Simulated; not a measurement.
# C2H2F2HfO: reading failed and doubtful runs

3 inputs were typed for C2H2F2HfO. Each is run as it stands; the log then has to tell whether the result can be used.

Computed with an electronic-structure code, Gaussian basis. Level: the settings change from run to run.

## 1. The geometry

The structure was relaxed beforehand with PBE0-D4 in a triple-zeta def2 set. Hf takes a core potential in def2 sets; no spin-orbit term is included.

SMILES `C#[C][Hf]([OH])([F])[F]`, 8 atoms, charge 0, spin multiplicity 1.

Atoms are counted from 1 here; the program's logs count them from 0.

Bond lengths: C1–C2 1.214 Å, C1–H7 1.067 Å, C2–Hf3 2.185 Å, Hf3–O4 1.898 Å, Hf3–F5 1.903 Å, Hf3–F6 1.903 Å, O4–H8 0.952 Å. Angles: C2–C1–H7 180.0°, C1–C2–Hf3 178.7°, C2–Hf3–O4 108.3°, C2–Hf3–F5 108.9°, C2–Hf3–F6 108.9°, O4–Hf3–F5 110.7°, O4–Hf3–F6 110.7°, F5–Hf3–F6 109.2°, Hf3–O4–H8 173.3°.

## 2. Input 1

File in.yaml:

```yaml
crystal:
  periodic: [false, false, false]
  atoms:
    - {symbol: C, position_ang: [2.182253, -1.018791, -0.741519]}
    - {symbol: C, position_ang: [1.203065, -0.408259, -0.364660]}
    - {symbol: Hf, position_ang: [-0.532098, 0.729385, 0.319355]}
    - {symbol: O, position_ang: [-2.043616, -0.418843, 0.298953]}
    - {symbol: F, position_ang: [-0.797065, 2.211071, -0.845351]}
    - {symbol: F, position_ang: [-0.196164, 1.368011, 2.080449]}
    - {symbol: H, position_ang: [3.043471, -1.554999, -1.072755]}
    - {symbol: H, position_ang: [-2.859847, -0.907574, 0.325528]}
basis:
  gaussian: {orbitals: def2-mTZVPP}
hamiltonian: {xc: {name: wB97M-V}, dispersion: rvv10}
```

Command:

```console
dft run in.yaml --threads 4 --pin off --events-out ev --progress --plain --max-ram 10444MiB
```

Log:

```text
Error: invalid value for `hamiltonian.dispersion`: this functional's text states its nonlocal part
```

Run time: 0.05 s. Hardware: 4 threads of Arm Neoverse V2, shared host.

**Diagnosis.** Refused before any calculation. The dispersion term doesn't go with the functional. To mend it, leave the dispersion key out, since this functional holds its own nonlocal correlation.

## 3. Input 2

File in.yaml:

```yaml
crystal:
  periodic: [false, false, false]
  atoms:
    - {symbol: C, position_ang: [4.038509, -1.921311, -1.464855]}
    - {symbol: C, position_ang: [2.265031, -0.683033, -0.714447]}
    - {symbol: Hf, position_ang: [-1.121866, 1.369161, 0.638494]}
    - {symbol: O, position_ang: [-3.961969, -0.727349, 0.522634]}
    - {symbol: F, position_ang: [-1.439901, 4.215727, -1.584228]}
    - {symbol: F, position_ang: [-0.466373, 2.586971, 4.031846]}
    - {symbol: H, position_ang: [5.751477, -2.983319, -2.048056]}
    - {symbol: H, position_ang: [-5.336518, -1.615496, 0.592410]}
basis:
  gaussian: {orbitals: def2-SVPD, fitting: {mean_field: def2-universal-jkfit}}
total_charge: 1
magnetization: {spin_polarized: true, initial_magnetization: 1}
hamiltonian: {xc: {name: r2SCANh}, dispersion: d4}
output: {forces: true}
```

Launched as before.

Log:

```text
Functional definition: r2SCANh
  name "r2SCANh"
  cite "Bursch, Neugebauer, Ehlert & Grimme, J. Chem. Phys. 156, 134105 (2022) doi:10.1063/5.0086040"
  cite "Furness, Kaplan, Ning, Perdew & Sun, J. Phys. Chem. Lett. 11, 8208 (2020) doi:10.1021/acs.jpclett.0c02405"
  cite "Furness, Kaplan, Ning, Perdew & Sun, J. Phys. Chem. Lett. 11, 9248 (2020) doi:10.1021/acs.jpclett.0c03077"
  parent r2scan
  parameter a = 0.1
  parameter k0 = 0.174
  parameter k1 = 0.065
  parameter a1 = 4.9479
  exchange = (1 - a)*r2scan_x(k0 = k0, k1 = k1, a1 = a1) + a*exact_x
  correlation = r2scan_c
644 factors; integrals over basis functions are off by at most 5.4e-1 eV
mean field evaluation 1: about -10785.1906 eV, gradient 9.6e1 eV
mean field evaluation 2: about -9513.4779 eV, gradient 2.8e2 eV
mean field evaluation 4: about -9834.6454 eV, gradient 2.8e2 eV
mean field evaluation 8: about -10838.9827 eV, gradient 4.1e0 eV
mean field evaluation 16: about -10844.4169 eV, gradient 8.1e-2 eV
mean field evaluation 32: about -10844.4199 eV, gradient 1.8e-2 eV
Error: SIGTERM received: run cancelled behind 52 evaluations of the mean field
```

Wall time 91 s (4 threads of Arm Neoverse V2, shared host).

**Diagnosis.** Time ran out. The coordinates are in bohr but typed as ångström. The shortest distance is 1.64 Å (O4–H8), against 0.95 Å in the relaxed molecule. It also asks for charge 1 and multiplicity 2, another species or state than the molecule above. Cure: take the coordinates from the file in ångström, and set charge and spin to those of the species named.

## 4. Input 3

File in.yaml:

```yaml
crystal:
  periodic: [false, false, false]
  atoms:
    - {symbol: C, position_ang: [2.275517, -0.952151, -0.740134]}
    - {symbol: C, position_ang: [1.236387, -0.439017, -0.315538]}
    - {symbol: Hf, position_ang: [-0.696023, 0.709751, 0.366359]}
    - {symbol: O, position_ang: [-2.073868, -0.468525, 0.418539]}
    - {symbol: F, position_ang: [-0.850476, 2.219497, -0.826849]}
    - {symbol: F, position_ang: [-0.166627, 1.415182, 2.046664]}
    - {symbol: H, position_ang: [3.038880, -1.550675, -1.072786]}
    - {symbol: H, position_ang: [-2.871211, -0.999544, 0.069462]}
basis:
  gaussian: {orbitals: ANO-RCC-VTZP}
hamiltonian: {xc: {name: TPSS}}
accuracy: high
output: {forces: true}
```

The command is unchanged.

Log:

```text
Error: YAML parse error: error: line 14 column 19: hamiltonian.xc: no functional is named "TPSS"; the names, which are not case-sensitive, are SVWN5, SPW92, PBE, PBE0, PBEsol, revPBE, revPBE0, RPBE, rPW86-PBE, HSE06, wPBEh, LC-wPBE, HISS, HF, BLYP, B3LYP, B3LYP5, BHLYP, CAM-B3LYP, r2SCAN, r2SCANh, r2SCAN0, r2SCAN50, B97, wB97, wB97X, wB97X-V, B97M-V, wB97M-V, B2PLYP, B2GP-PLYP, PBE0-DH, PBE-QIDH
  --> <input>:14:19
   |
12 | basis:
13 |   gaussian: {orbitals: ANO-RCC-VTZP}
14 | hamiltonian: {xc: {name: TPSS}}
   |                   ^ hamiltonian.xc: no functional is named "TPSS"; the names, which are not case-sensitive, are SVWN5, SPW92, PBE, PBE0, PBEsol, revPBE, revPBE0, RPBE, rPW86-PBE, HSE06, wPBEh, LC-wPBE, HISS, HF, BLYP, B3LYP, B3LYP5, BHLYP, CAM-B3LYP, r2SCAN, r2SCANh, r2SCAN0, r2SCAN50, B97, wB97, wB97X, wB97X-V, B97M-V, wB97M-V, B2PLYP, B2GP-PLYP, PBE0-DH, PBE-QIDH
15 | accuracy: high
16 | output: {forces: true}
   |
```

It took 0.05 s on 4 threads of Arm Neoverse V2, shared host.

What is wrong: Refused before any calculation. The method's name isn't one that the program takes here. Its coordinates are also moved off the relaxed structure. To mend it, name a functional that the program knows.

## 5. Summary

```tsv
input	level	ended	cause	time
1	wB97M-V/def2-mTZVPP	refused	the dispersion term doesn't go with the functional	0.05 s
2	r2SCANh/def2-SVPD	timeout	the coordinates are in bohr but typed as ångström	91 s
3	TPSS/ANO-RCC-VTZP	refused	the method's name isn't one that the program takes here	0.05 s
```

In words: 2 refused, 1 timeout. A refusal costs next to no computing time.
